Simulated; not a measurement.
# C₂H₉AlOSi: single points with varied inputs

How do the results and run time of C₂H₉AlOSi respond when the settings are drawn wide?

Program: an electronic-structure code, Gaussian basis. Level of theory: the settings change from run to run. These are calculated values, not measurements.

## 1. The relaxed structure

The structure was relaxed beforehand with PBE0-D4 in a triple-zeta def2 set.

14 atoms, charge 0, spin multiplicity 1.

Atoms are counted from 1 here; the program's logs count them from 0.

Bond lengths: C1–Si2 1.881 Å, C1–H6 1.093 Å, C1–H7 1.092 Å, C1–H8 1.093 Å, Si2–C3 1.886 Å, Si2–Al4 2.455 Å, Si2–H9 1.499 Å, C3–H10 1.093 Å, C3–H11 1.092 Å, C3–H12 1.093 Å, Al4–O5 1.704 Å, Al4–H13 1.596 Å, O5–H14 0.956 Å. Angles: Si2–C1–H6 110.8°, Si2–C1–H7 111.0°, Si2–C1–H8 110.8°, H6–C1–H7 107.6°, H6–C1–H8 108.2°, H7–C1–H8 108.3°, C1–Si2–C3 110.3°, C1–Si2–Al4 111.9°, C1–Si2–H9 108.1°, C3–Si2–Al4 112.0°, C3–Si2–H9 107.2°, Al4–Si2–H9 107.2°, Si2–C3–H10 110.5°, Si2–C3–H11 111.4°, Si2–C3–H12 111.1°, H10–C3–H11 107.9°, H10–C3–H12 107.9°, H11–C3–H12 107.9° and more.

## 2. HF/cc-pVTZ

This run has unrestricted orbitals, atoms shaken by 0.08 Å, a grid of angular degree 23, the search for lower states set to off.

Input file in.yaml:

```yaml
crystal:
  periodic: [false, false, false]
  atoms:
    - {symbol: C, position_ang: [-1.660640, -0.018038, 0.936666]}
    - {symbol: Si, position_ang: [0.304385, 0.300688, 0.556326]}
    - {symbol: C, position_ang: [1.344359, -1.046300, 1.012268]}
    - {symbol: Al, position_ang: [0.573689, 0.874793, -1.735061]}
    - {symbol: O, position_ang: [-0.860818, 1.015728, -2.689943]}
    - {symbol: H, position_ang: [-1.786623, -0.866184, 0.503325]}
    - {symbol: H, position_ang: [-2.223879, 0.756277, 0.700177]}
    - {symbol: H, position_ang: [-1.736288, -0.240499, 1.997125]}
    - {symbol: H, position_ang: [0.717904, 1.538035, 1.402571]}
    - {symbol: H, position_ang: [1.224726, -1.244448, 2.182703]}
    - {symbol: H, position_ang: [2.294718, -0.914725, 0.946720]}
    - {symbol: H, position_ang: [1.089770, -1.934945, 0.712913]}
    - {symbol: H, position_ang: [2.121577, 0.941878, -2.503236]}
    - {symbol: H, position_ang: [-0.897015, 1.288382, -3.627501]}
basis:
  gaussian: {orbitals: cc-pVTZ, final_grid: {core_spheres: 8, valence_spheres: 7, degree: 23}}
magnetization: {spin_polarized: true, initial_magnetization: 0}
hamiltonian: {xc: {name: HF}}
scf: {lower_state_search: off}
output: {forces: true}
```

Command:

```
$ dft run in.yaml --threads 4 --pin off --events-out ev --progress --plain --max-ram 10444MiB
```

Standard output, cut to the lines that bear on the results:

```text
Functional definition: HF
  name "HF"
  cite "Fock, Z. Phys. 61, 126 (1930) doi:10.1007/BF01340294"
  parent pbe
[...]
1887 factors; their error is unknown
[...]
mean field -18687.76497555 eV, -686.7626958295 hartree, gradient 2.1e-6 eV, S^2 0.000000; 0 other end points of the search recorded, 0 dependent functions left out
[...]
reference -18687.76497555 eV, -686.7626958295 hartree; 28, 28 occupied and 256, 256 virtual orbitals, 1887 factors
Total energy: -18687.76497555 eV, -686.7626958295 hartree
Atom 0 at    -1.660640    -0.018038     0.936666 Å, force     6.157567     1.350286     4.335122 eV/Å
Atom 1 at     0.304385     0.300688     0.556326 Å, force    -3.189783     3.304106     0.852939 eV/Å
Atom 2 at     1.344359    -1.046300     1.012268 Å, force    -3.162857     0.516282     6.805990 eV/Å
Atom 3 at     0.573689     0.874793    -1.735061 Å, force     0.610798     0.131942    -2.130308 eV/Å
Atom 4 at    -0.860818     1.015728    -2.689943 Å, force     0.712499     0.678372    -1.595981 eV/Å
Atom 5 at    -1.786623    -0.866184     0.503325 Å, force    -1.802939    -5.078901    -3.318501 eV/Å
Atom 6 at    -2.223879     0.756277     0.700177 Å, force    -2.645684     3.098276    -1.430422 eV/Å
Atom 7 at    -1.736288    -0.240499     1.997125 Å, force    -0.073494     0.321569     0.133960 eV/Å
Atom 8 at     0.717904     1.538035     1.402571 Å, force    -0.149491    -0.761673    -0.530457 eV/Å
Atom 9 at     1.224726    -1.244448     2.182703 Å, force     0.086539     0.830643    -2.209950 eV/Å
Atom 10 at     2.294718    -0.914725     0.946720 Å, force     5.996207     0.997092    -0.986994 eV/Å
Atom 11 at     1.089770    -1.934945     0.712913 Å, force    -1.352613    -4.822678    -2.521184 eV/Å
Atom 12 at     2.121577     0.941878    -2.503236 Å, force    -1.321693     0.071077     0.532653 eV/Å
Atom 13 at    -0.897015     1.288382    -3.627501 Å, force     0.134944    -0.636394     2.063133 eV/Å
Dipole moment:     0.083242    -0.122799    -0.045779 e Å
Checks for a lower state left out: stability, starts, cluster_reference, orbital_swaps, neighbouring_geometries, increment
```

Wall time 3.8 s (4 threads of Intel Xeon Platinum 8488C, shared host); peak memory 1.1 GiB.

Largest force 7.651 eV/Å, dipole 0.75 D, ⟨S²⟩ 0.000.

## 3. B2GP-PLYP/pcseg-2

This run has multiplicity 3, coordinates scaled by 1.12, high accuracy.

Input file in.yaml:

```yaml
crystal:
  periodic: [false, false, false]
  atoms:
    - {symbol: C, position_ang: [-1.807163, -0.080720, 1.025668]}
    - {symbol: Si, position_ang: [0.218565, 0.338913, 0.625950]}
    - {symbol: C, position_ang: [1.442501, -1.238683, 1.313739]}
    - {symbol: Al, position_ang: [0.646929, 0.889136, -2.033971]}
    - {symbol: O, position_ang: [-0.918648, 1.134846, -3.098038]}
    - {symbol: H, position_ang: [-2.167352, -1.090477, 0.435461]}
    - {symbol: H, position_ang: [-2.525381, 0.838461, 0.658065]}
    - {symbol: H, position_ang: [-1.987456, -0.254020, 2.224335]}
    - {symbol: H, position_ang: [0.646876, 1.712071, 1.492534]}
    - {symbol: H, position_ang: [1.280879, -1.414027, 2.514811]}
    - {symbol: H, position_ang: [2.627198, -0.998786, 1.124066]}
    - {symbol: H, position_ang: [1.174638, -2.287031, 0.741328]}
    - {symbol: H, position_ang: [2.229841, 1.046340, -2.849953]}
    - {symbol: H, position_ang: [-0.875876, 1.371162, -4.141962]}
basis:
  gaussian: {orbitals: pcseg-2}
magnetization: {spin_polarized: true, initial_magnetization: 2}
hamiltonian: {xc: {name: B2GP-PLYP}}
accuracy: high
```

Same command.

Standard output, cut to the lines that bear on the results:

```text
Functional definition: B2GP-PLYP
  name "B2GP-PLYP"
  cite "Karton, Tarnopolsky, Lamère, Schatz & Martin, J. Phys. Chem. A 112, 12868 (2008) doi:10.1021/jp801805p"
  cite "Becke, Phys. Rev. A 38, 3098 (1988) doi:10.1103/PhysRevA.38.3098"
  cite "Lee, Yang & Parr, Phys. Rev. B 37, 785 (1988) doi:10.1103/PhysRevB.37.785"
[...]
5269 factors; integrals over basis functions are off by at most 1.1e-7 eV
[...]
mean field -18716.64716744 eV, -687.8240968043 hartree, gradient 5.6e-8 eV, S^2 2.007649; 6 other end points of the search recorded, 0 dependent functions left out
13 core orbitals not correlated: weight in the atoms' cores, before any rotation towards them, 1.000 or more for the frozen orbitals, at most 0.000 for the correlated occupied ones
reference -18716.64719552 eV, -687.8240978363 hartree; 16, 14 occupied and 255, 257 virtual orbitals, 5269 factors
second order -25.12914418 eV of doubles, -0.00000000 eV of singles
Total energy: -18725.69368743 eV, -688.1565502818 hartree
```

It took 76 s on 4 threads of Intel Xeon Platinum 8488C, shared host; peak memory 2.9 GiB.

⟨S²⟩ 2.008.

## 4. BLYP/6-31G

This run has D3(BJ) dispersion.

Input file in.yaml:

```yaml
crystal:
  periodic: [false, false, false]
  atoms:
    - {symbol: C, position_ang: [-1.613538, -0.072072, 0.915775]}
    - {symbol: Si, position_ang: [0.195147, 0.302601, 0.558884]}
    - {symbol: C, position_ang: [1.287948, -1.105967, 1.172981]}
    - {symbol: Al, position_ang: [0.577615, 0.793872, -1.816046]}
    - {symbol: O, position_ang: [-0.820221, 1.013255, -2.766106]}
    - {symbol: H, position_ang: [-1.935136, -0.973640, 0.388804]}
    - {symbol: H, position_ang: [-2.254804, 0.748626, 0.587558]}
    - {symbol: H, position_ang: [-1.774514, -0.226803, 1.986013]}
    - {symbol: H, position_ang: [0.577568, 1.528635, 1.332620]}
    - {symbol: H, position_ang: [1.143642, -1.262524, 2.245367]}
    - {symbol: H, position_ang: [2.345713, -0.891773, 1.003631]}
    - {symbol: H, position_ang: [1.048784, -2.041992, 0.661900]}
    - {symbol: H, position_ang: [1.990929, 0.934232, -2.544601]}
    - {symbol: H, position_ang: [-0.782032, 1.224252, -3.698181]}
basis:
  gaussian: {orbitals: 6-31G}
hamiltonian: {xc: {name: BLYP}, dispersion: d3bj}
```

The command is unchanged.

Standard output:

```text
Functional definition: BLYP
  name "BLYP"
  cite "Becke, Phys. Rev. A 38, 3098 (1988) doi:10.1103/PhysRevA.38.3098"
  cite "Lee, Yang & Parr, Phys. Rev. B 37, 785 (1988) doi:10.1103/PhysRevB.37.785"
  parameter beta = 0.0042
  parameter a = 0.04918
  parameter b = 0.132
  parameter c = 0.2533
  parameter d = 0.349
  exchange = b88_x(beta = beta)
  correlation = lyp_c(a = a, b = b, c = c, d = d)
896 factors; integrals over basis functions are off by at most 3.0e-4 eV
mean field evaluation 1: about -18719.8643 eV, gradient 9.3e1 eV
mean field evaluation 2: about -18624.9631 eV, gradient 2.0e2 eV
mean field evaluation 4: about -18738.2201 eV, gradient 1.3e1 eV
mean field evaluation 8: about -18738.6462 eV, gradient 5.1e-1 eV
mean field evaluation 16: about -18738.6468 eV, gradient 1.1e-5 eV
mean field -18738.64679990 eV, -688.6325683854 hartree, gradient 1.2e-5 eV, S^2 0.000000; 0 other end points of the search recorded, 0 dependent functions left out
reference -18738.64718497 eV, -688.6325825364 hartree; 28, 28 occupied and 43, 43 virtual orbitals, 896 factors
Total energy: -18739.26951834 eV, -688.6554528660 hartree
```

Run time: 0.6 s. Hardware: 4 threads of Intel Xeon Platinum 8488C, shared host.

## 5. r2SCANh/aug-cc-pVTZ

Set apart from the defaults: a grid of angular degree 47, D4 dispersion.

Changes to in.yaml since step 4:

```diff
@@ -18,3 +18,3 @@
 basis:
-  gaussian: {orbitals: 6-31G}
-hamiltonian: {xc: {name: BLYP}, dispersion: d3bj}
+  gaussian: {orbitals: aug-cc-pVTZ, final_grid: {core_spheres: 20, valence_spheres: 16, degree: 47}}
+hamiltonian: {xc: {name: r2SCANh}, dispersion: d4}
```

Same command.

Standard output, cut to the lines that bear on the results:

```text
Functional definition: r2SCANh
  name "r2SCANh"
  cite "Bursch, Neugebauer, Ehlert & Grimme, J. Chem. Phys. 156, 134105 (2022) doi:10.1063/5.0086040"
  cite "Furness, Kaplan, Ning, Perdew & Sun, J. Phys. Chem. Lett. 11, 8208 (2020) doi:10.1021/acs.jpclett.0c02405"
  cite "Furness, Kaplan, Ning, Perdew & Sun, J. Phys. Chem. Lett. 11, 9248 (2020) doi:10.1021/acs.jpclett.0c03077"
  parent r2scan
[...]
1875 factors; their error is unknown
[...]
mean field -18742.49236914 eV, -688.7738904482 hartree, gradient 6.7e-5 eV, S^2 0.000000; 0 other end points of the search recorded, 0 dependent functions left out
reference -18742.49239296 eV, -688.7738913235 hartree; 28, 28 occupied and 417, 417 virtual orbitals, 1875 factors
Total energy: -18742.57040364 eV, -688.7767581633 hartree
```

Wall time 10 s (4 threads of Intel Xeon Platinum 8488C, shared host); peak memory 1.5 GiB.

## 6. HSE06/aug-cc-pVDZ

This run has density fitting with def2-universal-jkfit.

Changes to in.yaml since step 5:

```diff
@@ -18,3 +18,3 @@
 basis:
-  gaussian: {orbitals: aug-cc-pVTZ, final_grid: {core_spheres: 20, valence_spheres: 16, degree: 47}}
-hamiltonian: {xc: {name: r2SCANh}, dispersion: d4}
+  gaussian: {orbitals: aug-cc-pVDZ, fitting: {mean_field: def2-universal-jkfit}}
+hamiltonian: {xc: {name: HSE06}}
```

The command is unchanged.

Standard output, cut to the lines that bear on the results:

```text
Functional definition: HSE06
  name "HSE06"
  cite "Heyd, Scuseria & Ernzerhof, J. Chem. Phys. 118, 8207 (2003) doi:10.1063/1.1564060"
  cite "Krukau, Vydrov, Izmaylov & Scuseria, J. Chem. Phys. 125, 224106 (2006) doi:10.1063/1.2404663"
  cite "Heyd & Scuseria, J. Chem. Phys. 120, 7274 (2004) doi:10.1063/1.1668634"
  cite "Ernzerhof & Perdew, J. Chem. Phys. 109, 3313 (1998) doi:10.1063/1.476928"
  cite "Perdew, Burke & Ernzerhof, Phys. Rev. Lett. 77, 3865 (1996) doi:10.1103/PhysRevLett.77.3865"
  parent pbe
[...]
  # The whole range is PBE's own exchange, as in plane waves. The composition of these papers is wPBEh.
[...]
645 factors; integrals over basis functions are off by at most 3.8e-1 eV
645 factors; integrals over basis functions are off by at most 8.3e-6 eV
[...]
mean field -18732.65830842 eV, -688.4124953826 hartree, gradient 3.0e-5 eV, S^2 0.000000; 0 other end points of the search recorded, 0 dependent functions left out
reference -18732.65841910 eV, -688.4124994500 hartree; 28, 28 occupied and 176, 176 virtual orbitals, 645 factors
Total energy: -18732.65841910 eV, -688.4124994500 hartree
```

It took 2.1 s on 4 threads of Intel Xeon Platinum 8488C, shared host; peak memory 0.59 GiB.

(Continued in part 2 of 2.)
